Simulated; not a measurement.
# WCl3F: a trial structure relaxed

Where does this trial cell of WCl3F go when cell and atoms are let free?

Computed with an electronic-structure code (DFT PBE, scalar-relativistic, plane waves, PAW, unless a step's input says otherwise).

1 further run of the same task is left out (set aside as unsound or not needed).

## (1) The system as given

It takes space group P4/mbm (No. 127, tetragonal). The conventional cell has a = 6.646 Å, b = 6.646 Å, c = 4.804 Å, α = 90.00°, β = 90.00°, γ = 90.00°. W (site symmetry mmm) is surrounded by 8 Cl at 3.03 to 3.32 Å. Cl (site symmetry m2m) has 2 F at 2.40 Å and 2 W at 3.03 Å as nearest neighbours. Around Cl (site symmetry 4/m) lie 2 F at 2.40 Å and 4 W at 3.32 Å. F (site symmetry 4/m) has 6 Cl at 2.40 Å as nearest neighbours.

Structure file:

```cif
data_structure
_symmetry_space_group_name_H-M 'P 1'
_symmetry_Int_Tables_number 1
_cell_length_a 6.6461
_cell_length_b 6.6461
_cell_length_c 4.8041
_cell_angle_alpha 90.000
_cell_angle_beta 90.000
_cell_angle_gamma 90.000
_cell_volume 212.20
loop_
_atom_site_label
_atom_site_type_symbol
_atom_site_fract_x
_atom_site_fract_y
_atom_site_fract_z
_atom_site_occupancy
W1 W 0.00000 0.50000 0.50000 1
W2 W 0.50000 0.00000 0.50000 1
Cl1 Cl 0.69662 0.19662 0.00000 1
Cl2 Cl 0.80338 0.69662 0.00000 1
Cl3 Cl 0.19662 0.30338 0.00000 1
Cl4 Cl 0.30338 0.80338 0.00000 1
Cl5 Cl 0.00000 0.00000 0.50000 1
Cl6 Cl 0.50000 0.50000 0.50000 1
F1 F 0.00000 0.00000 0.00000 1
F2 F 0.50000 0.50000 0.00000 1
```

Recipe of the guess: species swapped into a database cell of NaTaO3 (P4/mbm, No. 127), with W on the Na sites, F on the Ta sites and Cl on the O sites. Lengths come from tabulated atomic sizes and are only a guess.

## (2) A first look at the guess

Contents of input.yaml:

```yaml
crystal:
  lattice:
    - [6.64607985, 0.0, 0.0]
    - [0.0, 6.64607985, 0.0]
    - [0.0, 0.0, 4.80411563]
  atoms:
    - { symbol: W, position: [0.0, 0.5, 0.5] }
    - { symbol: W, position: [0.5, 0.0, 0.5] }
    - { symbol: Cl, position: [0.69662399, 0.19662399, 0.0] }
    - { symbol: Cl, position: [0.80337601, 0.69662399, 0.0] }
    - { symbol: Cl, position: [0.19662399, 0.30337601, 0.0] }
    - { symbol: Cl, position: [0.30337601, 0.80337601, 0.0] }
    - { symbol: Cl, position: [0.0, 0.0, 0.5] }
    - { symbol: Cl, position: [0.5, 0.5, 0.5] }
    - { symbol: F, position: [0.0, 0.0, 0.0] }
    - { symbol: F, position: [0.5, 0.5, 0.0] }
basis:
  ecutwfc: 420
kpoints:
  mp_grid: { grid: [4, 4, 4] }
hamiltonian:
  xc: pbe
scf:
  occupations: { method: gaussian, width: 0.1 }
  lower_state_search: "off"
output:
  forces: true
  stress: true
  eigenvalues: true
```

Command:

```bash
dft run input.yaml --threads 1 --pin off --max-ram 2560MiB --backend cpu --events-out ev --progress --plain --runs-dir out
```

Log, cut to the lines that bear on the results:

```text
[...]
SCF converged after 9 iterations
Free energy (F): -28845.722215 eV
[...]
E sigma→0 (E₀):  -28845.669376 eV
Entropy (-TS):   -0.105677 eV (-10.568 meV/atom)
Fermi energy:    5.697304 eV
[...]
--- Forces (eV/Å), atoms counted from 1 ---
  atom   1  W      0.00000000    -0.00000000     0.00000000
  atom   2  W     -0.00000000    -0.00000000    -0.00000000
  atom   3  Cl    -1.72545444    -1.72545444    -0.00000000
  atom   4  Cl     1.72545444    -1.72545444     0.00000000
  atom   5  Cl    -1.72545444     1.72545444    -0.00000000
  atom   6  Cl     1.72545444     1.72545444     0.00000000
  atom   7  Cl    -0.00000000    -0.00000000     0.00000000
  atom   8  Cl    -0.00000000    -0.00000000     0.00000000
[...]
--- Stress (GPa, compression-positive) ---
       -6.152297      -0.000000      -0.000000
       -0.000000      -6.152297       0.000000
       -0.000000       0.000000     -13.044109
  P = ⅓ Tr σ = -8.4496 GPa (-84.496 kbar)
--- Band table (eV; the first three rows and the last of 18) ---
[...]
```

Run time: 16 s. Hardware: 1 thread of Intel Xeon Platinum 8259CL at 2.50GHz (Skylake/Cascade Lake), shared host; peak memory 0.53 GiB.

From the probe: pressure -8.4 GPa, largest force 2.44 eV/Å, gap on this mesh none (metal). A guess like this is first relaxed loosely on the coarse mesh.

[end of part 1 of 3]
